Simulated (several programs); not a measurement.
# Many methods on one cell: AlInSb2 (P-4m2)

AlInSb2 (P-4m2) from a database of computed structures, relaxed with r2SCAN in the unnamed code, was computed with several methods. Space group P-4m2 (No. 115), tetragonal; conventional cell a = 4.498 Å, c = 6.359 Å, 32.16 Å³ an atom. Al is surrounded by 4 Sb at 2.69 Å; In is surrounded by 4 Sb at 2.82 Å; Sb is surrounded by 2 Al at 2.69 Å and 2 In at 2.82 Å. The values are computed, spin-unpolarised, and not measurements.

```yaml
crystal:
  lattice:
    - [4.49789, 0.00000, 0.00000]
    - [0.00000, 4.49789, 0.00000]
    - [0.00000, 0.00000, 6.35852]
  atoms:
    - { symbol: Al, position: [0.00000, 0.00000, 0.00000] }
    - { symbol: In, position: [0.50000, 0.50000, 0.50000] }
    - { symbol: Sb, position: [0.00000, 0.50000, 0.23303] }
    - { symbol: Sb, position: [0.50000, 0.00000, 0.76697] }
```

Gaps and times are for a single point on this cell; volume and bulk modulus come from each method's own relaxation or energy curve at fixed shape, which is too stiff where a cell has free coordinates or axes. Times are rough, from shared hosts (Arm Neoverse N1; Arm Neoverse V1; Intel Xeon Platinum 8375C CPU @ 2.90GHz), and each method has its own mesh and cell size. A double dagger marks a value from a curve with shape and coordinates held. PM6 (MOPAC), PM7 (MOPAC) treat a cluster of cells at its zone centre, which samples few k points: where these miss a band edge, the gap comes out too large for that reason alone. Gaps from k meshes are read at a limited set of points (mesh, symmetry points, PBE's band edges), so each method's own least gap may be somewhat smaller. xTB and the PM methods were fitted mostly to molecules, and can miss a solid's gap by electronvolts. Minimal bases can be far off for gaps. Times of the plane-wave ladder aren't listed, since it ran on unlike processors and cards. GLLB-SC's gap includes the derivative discontinuity. G0W0 is at finite bands, cutoff and mesh. d marks a direct gap, i an indirect one (no mark: not told apart), a dash a value that wasn't computed or didn't pass its checks.

```tsv
method	kind	gap (eV)	own volume (Å³/atom)	bulk modulus (GPa)	atoms computed	processor time
PBEsol	semilocal	–	31.72	–	4	–
light PBE (260 eV and a coarse mesh)	light plane-wave	0.38 d	–	–	4	3 s
PM6 (MOPAC)	semi-empirical	5.77	–	–	cluster	–
PBE/SZV (CP2K)	small basis	0.68 d	33.63‡	47‡	4	–
LDA	semilocal	0.26 d	–	–	4	–
PBE/single zeta (GPAW)	small basis	0.35 d	–	–	4	–
PBE	semilocal	0.46 d	33.10	42‡	4	–
PBE/DZVP (CP2K)	small basis	0.49 d	33.36‡	42‡	4	–
PM7 (MOPAC)	semi-empirical	3.62	–	–	cluster	–
r2SCAN	semilocal	0.95 d	32.16	50‡	4	–
PBE+SOC	semilocal	0.25 d	–	–	4	–
GLLB-SC (GPAW)	model potential	1.12	–	–	4	–
HSE06	hybrid	1.19 d	–	–	4	–
PBE0	hybrid	1.79 d	–	–	4	–
G0W0@LDA (140 eV screening cutoff)	many-body	0.90	–	–	4	–
G0W0@PBE (140 eV screening cutoff)	many-body	1.01	–	–	4	–
G0W0@HSE06 (140 eV screening cutoff)	many-body	1.39	–	–	4	–
G0W0@r2SCAN (210 eV screening cutoff)	many-body	1.24	–	–	4	–
```

Against HSE06 (1.19 eV) and with closed or daggered gaps left aside, the nearest gap at the points sampled is that of G0W0@r2SCAN (210 eV screening cutoff) (+0.05 eV) and the farthest that of PM6 (MOPAC) (+4.58 eV). HSE06 is only a yardstick of convenience, and nearness to it can be luck.

Volumes against r2SCAN's: PBEsol -1.4 %, PBE +2.9 %.

Runs without a result: GFN1-xTB (tblite) (single point), GFN2-xTB (tblite) (single point).

Only the rows marked +SOC include spin-orbit coupling.
